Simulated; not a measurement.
# W3O8: a trial structure relaxed

Aim: relax W3O8 from this start, structure listed in a database for this formula (Cmmm, No. 65), and see where it ends.

Method: DFT r2SCAN, scalar-relativistic, plane waves, PAW.

1 further run of the same task is left out (set aside as unsound or not needed).

### Step 1. Starting point

The structure is orthorhombic, space group Cmmm (No. 65). The conventional cell has a = 6.370 Å, b = 10.501 Å, c = 3.791 Å, α = 90.00°, β = 90.00°, γ = 90.00°. Around W (site symmetry m2m) lie 7 O at 1.90 to 2.09 Å. W (site symmetry mmm) is surrounded by 6 O at 1.90 to 1.98 Å. O (site symmetry m) is surrounded by 3 W at 1.98 to 2.09 Å. O (site symmetry mmm) has 2 W at 1.93 Å as nearest neighbours. O (site symmetry mmm) has 2 W at 1.90 Å as nearest neighbours. O (site symmetry m2m) is surrounded by 2 W at 1.90 Å.

Structure file:

```
W O
1.0
     3.18482   -5.25060    0.00000
     3.18482    5.25060    0.00000
     0.00000    0.00000    3.79111
W O
3 8
Cartesian
  3.1848 -1.9343 0.0000
  3.1848 1.9343 0.0000
  0.0000 0.0000 0.0000
  1.1846 -1.5888 0.0000
  5.1850 1.5888 0.0000
  1.1846 1.5888 0.0000
  5.1850 -1.5888 0.0000
  3.1848 0.0000 0.0000
  0.0000 0.0000 1.8956
  3.1848 1.9866 1.8956
  3.1848 -1.9866 1.8956
```

### Step 2. A first look at the start

File input.yaml:

```yaml
crystal:
  lattice:
    - [3.1848172493, -5.2506037314, 0.0]
    - [3.1848172493, 5.2506037314, 0.0]
    - [0.0, 0.0, 3.79111389]
  atoms:
    - { symbol: W, position: [0.68419384, 0.31580616, 0.0] }
    - { symbol: W, position: [0.31580616, 0.68419384, 0.0] }
    - { symbol: W, position: [0.0, 0.0, 0.0] }
    - { symbol: O, position: [0.33727908, 0.03468753, 0.0] }
    - { symbol: O, position: [0.66272092, 0.96531247, 0.0] }
    - { symbol: O, position: [0.03468753, 0.33727908, 0.0] }
    - { symbol: O, position: [0.96531247, 0.66272092, 0.0] }
    - { symbol: O, position: [0.5, 0.5, 0.0] }
    - { symbol: O, position: [0.0, 0.0, 0.5] }
    - { symbol: O, position: [0.31082164, 0.68917836, 0.5] }
    - { symbol: O, position: [0.68917836, 0.31082164, 0.5] }
basis:
  ecutwfc: 500
kpoints:
  mp_grid: { grid: [4, 4, 6] }
hamiltonian:
  xc: r2scan
scf:
  occupations: { method: gaussian, width: 0.1 }
  lower_state_search: "off"
output:
  forces: true
  stress: true
  eigenvalues: true
```

The run is started by

```bash
> dft run input.yaml --threads 1 --pin off --max-ram 3072MiB --backend cpu --events-out ev --progress --plain --runs-dir out
```

Standard output, shortened:

```text
[...]
SCF converged after 9 iterations
Free energy (F): -35744.024266 eV
[...]
E sigma→0 (E₀):  -35744.004383 eV
Entropy (-TS):   -0.039766 eV (-3.615 meV/atom)
Fermi energy:    11.551349 eV
[...]
--- Forces (eV/Å), atoms counted from 1 ---
  atom   1  W      0.00000000     0.18933593     0.00000000
  atom   2  W      0.00000000    -0.18933593     0.00000000
  atom   3  W      0.00000000     0.00000000     0.00000000
  atom   4  O     -0.22588620     0.56636361     0.00000000
  atom   5  O      0.22588620    -0.56636361     0.00000000
  atom   6  O     -0.22588620    -0.56636361     0.00000000
  atom   7  O      0.22588620     0.56636361     0.00000000
  atom   8  O      0.00000000     0.00000000     0.00000000
[...]
--- Stress (GPa, compression-positive) ---
       -0.273640       0.000000       0.000000
        0.000000      -7.210843       0.000000
        0.000000       0.000000      -2.587346
  P = ⅓ Tr σ = -3.3573 GPa (-33.573 kbar)
--- Band table (eV; the first three rows and the last of 28) ---
[...]
```

Wall time 30 s (1 thread of Arm Neoverse V2, shared host); peak memory 0.72 GiB.

Read-out: pressure -3.4 GPa, largest force 0.61 eV/Å, gap on this mesh none (metal). The gap decides the next run's mesh: 8×8×10 points.

(Part 1 of 2 ends here.)
